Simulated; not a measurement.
# C3H11NSi: one molecule under many settings, part 2 of 2

Gaussian basis; the settings change from run to run. Earlier steps stand in the parts before.

### 7 HSE06/def2-TZVPP

Set apart from the defaults: unrestricted orbitals, atoms shaken by 0.15 Å, D3(BJ) with three-body dispersion.

File in.yaml:

```yaml
crystal:
  periodic: [false, false, false]
  atoms:
    - {symbol: C, position_ang: [0.620976, 0.517011, -1.471028]}
    - {symbol: C, position_ang: [0.658992, 0.015836, -0.100997]}
    - {symbol: C, position_ang: [1.959958, -0.602696, -0.251531]}
    - {symbol: N, position_ang: [-0.517269, -0.203612, 0.758104]}
    - {symbol: Si, position_ang: [-1.921878, -0.178276, 0.685990]}
    - {symbol: H, position_ang: [-0.692846, 1.049667, -1.544805]}
    - {symbol: H, position_ang: [1.024574, 0.817582, -1.994094]}
    - {symbol: H, position_ang: [0.120478, -0.508245, -1.821553]}
    - {symbol: H, position_ang: [0.701463, 1.089946, 0.549175]}
    - {symbol: H, position_ang: [2.689650, -0.143150, -0.428407]}
    - {symbol: H, position_ang: [1.750203, -1.498648, -0.537462]}
    - {symbol: H, position_ang: [2.202712, -0.753671, 0.947913]}
    - {symbol: H, position_ang: [-0.237654, -0.610839, 1.728268]}
    - {symbol: H, position_ang: [-2.875445, -0.679613, -0.326340]}
    - {symbol: H, position_ang: [-2.435796, 1.777838, 0.987208]}
    - {symbol: H, position_ang: [-2.861321, -0.756865, 1.514648]}
basis:
  gaussian: {orbitals: def2-TZVPP}
magnetization: {spin_polarized: true, initial_magnetization: 0}
hamiltonian: {xc: {name: HSE06}, dispersion: d3bjatm}
output: {forces: true}
```

Run with:

```console
$ dft run in.yaml --threads 4 --pin off --events-out ev --progress --plain --max-ram 11315MiB
```

The program printed, shortened:

```text
Functional definition: HSE06
  name "HSE06"
  cite "Heyd, Scuseria & Ernzerhof, J. Chem. Phys. 118, 8207 (2003) doi:10.1063/1.1564060"
  cite "Krukau, Vydrov, Izmaylov & Scuseria, J. Chem. Phys. 125, 224106 (2006) doi:10.1063/1.2404663"
  cite "Heyd & Scuseria, J. Chem. Phys. 120, 7274 (2004) doi:10.1063/1.1668634"
  cite "Ernzerhof & Perdew, J. Chem. Phys. 109, 3313 (1998) doi:10.1063/1.476928"
  cite "Perdew, Burke & Ernzerhof, Phys. Rev. Lett. 77, 3865 (1996) doi:10.1103/PhysRevLett.77.3865"
  parent pbe
[...]
  # The whole range is PBE's own exchange, as in plane waves. The composition of these papers is wPBEh.
[...]
1635 factors; their error is unknown
134 factors; integrals over basis functions are off by at most 9.9e-7 eV
[...]
Atom 6 at     1.024574     0.817582    -1.994094 Å, force    23.582927    16.806469   -27.495216 eV/Å
Atom 7 at     0.120478    -0.508245    -1.821553 Å, force     1.315955     1.679372    -1.112815 eV/Å
Atom 8 at     0.701463     1.089946     0.549175 Å, force     2.068076    -1.765612    -1.649807 eV/Å
Atom 9 at     2.689650    -0.143150    -0.428407 Å, force    10.242767     7.211964    -4.048275 eV/Å
Atom 10 at     1.750203    -1.498648    -0.537462 Å, force     0.037212    -5.810085    -2.638710 eV/Å
Atom 11 at     2.202712    -0.753671     0.947913 Å, force     0.162060    -0.540764    -2.229010 eV/Å
Atom 12 at    -0.237654    -0.610839     1.728268 Å, force     0.098900     1.123518    -2.296893 eV/Å
Atom 13 at    -2.875445    -0.679613    -0.326340 Å, force     0.676119     0.226057    -1.510195 eV/Å
Atom 14 at    -2.435796     1.777838     0.987208 Å, force     0.546842    -2.622652    -0.573248 eV/Å
Atom 15 at    -2.861321    -0.756865     1.514648 Å, force    -0.513634    -1.183582     2.902906 eV/Å
Dipole moment:     0.869324    -0.524751     0.002772 e Å
```

It took 12 s on 4 threads of Intel Xeon Platinum 8259CL at 2.50GHz, shared host; peak memory 1.4 GiB.

Largest force 46.874 eV/Å, dipole 4.88 D, ⟨S²⟩ 0.000.

### 8 MP2/pcseg-2

Options: unrestricted orbitals, finite nuclei, high accuracy, the search for lower states set to full.

File in.yaml:

```yaml
crystal:
  periodic: [false, false, false]
  atoms:
    - {symbol: C, position_ang: [0.212056, 0.510303, -1.362300]}
    - {symbol: C, position_ang: [0.634600, 0.260874, 0.074156]}
    - {symbol: C, position_ang: [1.884232, -0.599263, 0.134197]}
    - {symbol: N, position_ang: [-0.442129, -0.385860, 0.809776]}
    - {symbol: Si, position_ang: [-2.108424, 0.032651, 0.732944]}
    - {symbol: H, position_ang: [-0.668535, 1.157153, -1.419569]}
    - {symbol: H, position_ang: [1.014481, 1.003300, -1.914727]}
    - {symbol: H, position_ang: [-0.027039, -0.433193, -1.859805]}
    - {symbol: H, position_ang: [0.874903, 1.238224, 0.524771]}
    - {symbol: H, position_ang: [2.716739, -0.114240, -0.380771]}
    - {symbol: H, position_ang: [1.699511, -1.569005, -0.335332]}
    - {symbol: H, position_ang: [2.190443, -0.775140, 1.169502]}
    - {symbol: H, position_ang: [-0.133243, -0.770779, 1.689366]}
    - {symbol: H, position_ang: [-2.726611, -0.365399, -0.559947]}
    - {symbol: H, position_ang: [-2.378082, 1.493963, 0.899788]}
    - {symbol: H, position_ang: [-2.765903, -0.705990, 1.842451]}
basis:
  gaussian: {orbitals: pcseg-2, nuclear_model: gaussian}
magnetization: {spin_polarized: true, initial_magnetization: 0}
hamiltonian: {xc: {name: HF}}
correlation: {method: mp2}
accuracy: high
scf: {lower_state_search: full}
```

Same command.

The program printed:

```text
Functional definition: HF
  name "HF"
  cite "Fock, Z. Phys. 61, 126 (1930) doi:10.1007/BF01340294"
  parent pbe
  exchange = exact_x
  correlation = 0
5827 factors; integrals over basis functions are off by at most 2.8e-8 eV
mean field evaluation 1: about -12606.4970 eV, gradient 3.1e1 eV
mean field evaluation 2: about -12606.5172 eV, gradient 3.1e1 eV
mean field evaluation 4: about -12611.7020 eV, gradient 3.7e0 eV
mean field evaluation 8: about -12611.7893 eV, gradient 2.3e-4 eV
mean field -12611.78927506 eV, -463.4747072805 hartree, gradient 6.4e-8 eV, S^2 0.000000; 0 other end points of the search recorded, 0 dependent functions left out
9 core orbitals not correlated: weight in the atoms' cores, before any rotation towards them, 1.000 or more for the frozen orbitals, at most 0.000 for the correlated occupied ones
reference -12611.78927506 eV, -463.4747072805 hartree; 16, 16 occupied and 283, 283 virtual orbitals, 5827 factors
second order -23.57055308 eV of doubles, -0.00000000 eV of singles
Total energy: -12635.35982813 eV, -464.3409091294 hartree
```

Run time: 32 s. Hardware: 4 threads of Intel Xeon Platinum 8259CL at 2.50GHz, shared host; peak memory 3.4 GiB.

⟨S²⟩ 0.000.

### 9 PBEsol/def2-mTZVP

Options: atoms shaken by 0.15 Å.

File in.yaml:

```yaml
crystal:
  periodic: [false, false, false]
  atoms:
    - {symbol: C, position_ang: [0.134790, 0.442364, -1.552898]}
    - {symbol: C, position_ang: [0.740652, 0.196958, -0.181888]}
    - {symbol: C, position_ang: [1.966095, -0.825679, 0.322211]}
    - {symbol: N, position_ang: [-0.259262, -0.306702, 0.749005]}
    - {symbol: Si, position_ang: [-1.903660, 0.191881, 0.962325]}
    - {symbol: H, position_ang: [-0.964095, 1.193612, -1.282713]}
    - {symbol: H, position_ang: [0.919263, 0.851609, -1.778595]}
    - {symbol: H, position_ang: [-0.149972, -0.365808, -1.649727]}
    - {symbol: H, position_ang: [0.849550, 1.281126, 0.443417]}
    - {symbol: H, position_ang: [3.064578, 0.122247, -0.479768]}
    - {symbol: H, position_ang: [1.957126, -1.454279, -0.352091]}
    - {symbol: H, position_ang: [2.057303, -0.833675, 1.058259]}
    - {symbol: H, position_ang: [0.248225, -0.853991, 1.503921]}
    - {symbol: H, position_ang: [-2.635293, -0.376018, -0.667667]}
    - {symbol: H, position_ang: [-2.347261, 1.843767, 0.991854]}
    - {symbol: H, position_ang: [-2.682465, -0.779217, 1.804749]}
basis:
  gaussian: {orbitals: def2-mTZVP}
hamiltonian: {xc: {name: PBEsol}}
output: {forces: true}
```

Launched as before.

The program printed, shortened:

```text
Functional definition: PBEsol
  name "PBEsol"
  cite "Perdew et al., Phys. Rev. Lett. 100, 136406 (2008) doi:10.1103/PhysRevLett.100.136406"
  cite "Perdew, Burke & Ernzerhof, Phys. Rev. Lett. 77, 3865 (1996) doi:10.1103/PhysRevLett.77.3865"
  parent pbesol
[...]
1388 factors; their error is unknown
[...]
mean field -12599.87410709 eV, -463.0368329343 hartree, gradient 5.6e-5 eV, S^2 0.000000; 0 other end points of the search recorded, 0 dependent functions left out
[...]
reference -12599.87415639 eV, -463.0368347457 hartree; 25, 25 occupied and 106, 106 virtual orbitals, 1388 factors
Total energy: -12599.87415639 eV, -463.0368347457 hartree
Atom 0 at     0.134790     0.442364    -1.552898 Å, force    -4.807390    10.856406     8.489767 eV/Å
Atom 1 at     0.740652     0.196958    -0.181888 Å, force    -0.159230     2.374482     6.848449 eV/Å
[...]
Atom 6 at     0.919263     0.851609    -1.778595 Å, force     8.028411     4.908016    -5.470868 eV/Å
Atom 7 at    -0.149972    -0.365808    -1.649727 Å, force    -5.172237   -14.500176    -4.174813 eV/Å
Atom 8 at     0.849550     1.281126     0.443417 Å, force     1.119819    -1.802842    -2.264352 eV/Å
Atom 9 at     3.064578     0.122247    -0.479768 Å, force    -1.969203    -2.407608     2.383235 eV/Å
Atom 10 at     1.957126    -1.454279    -0.352091 Å, force     0.211431    -7.488489    -5.772862 eV/Å
Atom 11 at     2.057303    -0.833675     1.058259 Å, force     4.808286    -0.525095    35.970638 eV/Å
Atom 12 at     0.248225    -0.853991     1.503921 Å, force    -1.480782     0.826219    -0.587796 eV/Å
Atom 13 at    -2.635293    -0.376018    -0.667667 Å, force     0.781266     1.086681     2.232127 eV/Å
Atom 14 at    -2.347261     1.843767     0.991854 Å, force     0.705443    -2.015140     0.294767 eV/Å
Atom 15 at    -2.682465    -0.779217     1.804749 Å, force     0.335028     0.392201     0.459902 eV/Å
Dipole moment:     0.331066    -0.093862     0.294177 e Å
```

Wall time 1.8 s (4 threads of Intel Xeon Platinum 8259CL at 2.50GHz, shared host).

Largest force 37.871 eV/Å, dipole 2.17 D.

### 10 CAM-B3LYP/aug-pcseg-2

Set apart from the defaults: atoms shaken by 0.15 Å, D4 dispersion.

File in.yaml:

```yaml
crystal:
  periodic: [false, false, false]
  atoms:
    - {symbol: C, position_ang: [0.154291, 0.391423, -1.481615]}
    - {symbol: C, position_ang: [0.597908, 0.216882, 0.066584]}
    - {symbol: C, position_ang: [1.900058, -0.776697, 0.078791]}
    - {symbol: N, position_ang: [-0.496855, -0.339275, 0.636879]}
    - {symbol: Si, position_ang: [-2.173055, 0.298053, 0.681819]}
    - {symbol: H, position_ang: [-0.860265, 1.166063, -1.204118]}
    - {symbol: H, position_ang: [0.891085, 1.156877, -1.751564]}
    - {symbol: H, position_ang: [0.185940, -0.525367, -1.892840]}
    - {symbol: H, position_ang: [0.751840, 1.311404, 0.664866]}
    - {symbol: H, position_ang: [2.657851, -0.212042, -0.512013]}
    - {symbol: H, position_ang: [1.703929, -1.374679, -0.376199]}
    - {symbol: H, position_ang: [2.221993, -0.671501, 1.091681]}
    - {symbol: H, position_ang: [-0.342330, -0.635445, 1.738082]}
    - {symbol: H, position_ang: [-2.586583, -0.486639, -0.672815]}
    - {symbol: H, position_ang: [-2.476843, 1.529958, 0.775520]}
    - {symbol: H, position_ang: [-2.574152, -0.785586, 1.772436]}
basis:
  gaussian: {orbitals: aug-pcseg-2}
hamiltonian: {xc: {name: CAM-B3LYP}, dispersion: d4}
output: {forces: true}
```

The command is unchanged.

The program printed, shortened:

```text
Functional definition: CAM-B3LYP
  name "CAM-B3LYP"
  cite "Yanai, Tew & Handy, Chem. Phys. Lett. 393, 51 (2004) doi:10.1016/j.cplett.2004.06.011"
  cite "Iikura, Tsuneda, Yanai & Hirao, J. Chem. Phys. 115, 3540 (2001) doi:10.1063/1.1383587"
  cite "Becke, Phys. Rev. A 38, 3098 (1988) doi:10.1103/PhysRevA.38.3098"
  cite "Lee, Yang & Parr, Phys. Rev. B 37, 785 (1988) doi:10.1103/PhysRevB.37.785"
  cite "Vosko, Wilk & Nusair, Can. J. Phys. 58, 1200 (1980) doi:10.1139/p80-159"
[...]
  # Exact exchange under (alpha + beta erf(omega r))/r, Becke's under what is left of 1/r.
[...]
1815 factors; their error is unknown
892 factors; integrals over basis functions are off by at most 3.3e-5 eV
[...]
mean field -12651.04922040 eV, -464.9174836606 hartree, gradient 4.5e-5 eV, S^2 0.000000; 0 other end points of the search recorded, 0 dependent functions left out
[...]
Atom 6 at     0.891085     1.156877    -1.751564 Å, force    -0.184437    -0.634467    -1.163205 eV/Å
Atom 7 at     0.185940    -0.525367    -1.892840 Å, force    -0.799390    -2.660216    -1.952755 eV/Å
Atom 8 at     0.751840     1.311404     0.664866 Å, force     0.695779    -2.376558    -2.124380 eV/Å
Atom 9 at     2.657851    -0.212042    -0.512013 Å, force    -0.252348    -0.230718     0.464620 eV/Å
Atom 10 at     1.703929    -1.374679    -0.376199 Å, force    -7.003045   -22.856476   -14.888609 eV/Å
Atom 11 at     2.221993    -0.671501     1.091681 Å, force     0.329747    -1.535786     0.510193 eV/Å
Atom 12 at    -0.342330    -0.635445     1.738082 Å, force    -0.062710     0.822152    -3.640143 eV/Å
Atom 13 at    -2.586583    -0.486639    -0.672815 Å, force    -0.438283     1.571283     1.387579 eV/Å
Atom 14 at    -2.476843     1.529958     0.775520 Å, force    -1.378064     5.768512     0.593981 eV/Å
Atom 15 at    -2.574152    -0.785586     1.772436 Å, force    -0.274234     1.693314    -0.647346 eV/Å
Dipole moment:     0.111330     0.263431     0.171256 e Å
```

Wall time 25 s (4 threads of Intel Xeon Platinum 8259CL at 2.50GHz, shared host); peak memory 3.8 GiB.

Largest force 30.421 eV/Å, dipole 1.60 D.

### 11 All runs side by side

```
                level  charge  multiplicity               geometry  functions  energy (eV)   time
     BLYP/aug-pcseg-2       0             1                relaxed        487   -12658.196    8 s
  LC-wPBE/aug-cc-pVDZ       0             1                relaxed        218   -12653.684   15 s
  B97M-V/x2c-TZVPPall       1             2  relaxed, point charge        320   -12670.730  100 s
     revPBE/def2-SVPD       0             1                relaxed        192   -12649.661   16 s
    rPW86-PBE/pcseg-2       0             3                 shaken        308   -12659.205   49 s
     HSE06/def2-TZVPP       0             1                 shaken        320   -12635.074   12 s
          MP2/pcseg-2       0             1                relaxed        308   -12635.360   32 s
    PBEsol/def2-mTZVP       0             1                 shaken        131   -12599.874  1.8 s
CAM-B3LYP/aug-pcseg-2       0             1                 shaken        487   -12651.339   25 s
```

### 12 Results

The summary covers parts 1 to 2.

| quantity | value |
| --- | --- |
| runs | 9 |
| quickest | PBEsol/def2-mTZVP, 1.8 s |
| slowest | B97M-V/x2c-TZVPPall, 100 s |
| spread of total energies, same state and geometry | 22.8 eV |

What this shows: B97M-V/x2c-TZVPPall took 57 times as long as PBEsol/def2-mTZVP. The jobs differ in tasks and options as well as level. The totals spread over 23 eV; they can't be compared across methods or bases. At the PBE0-D4/def2-TZVP geometry and in the same state, the sound runs without point charges leave forces up to 0.78 eV/Å (revPBE/def2-SVPD), against 46.9 eV/Å where the atoms were moved.
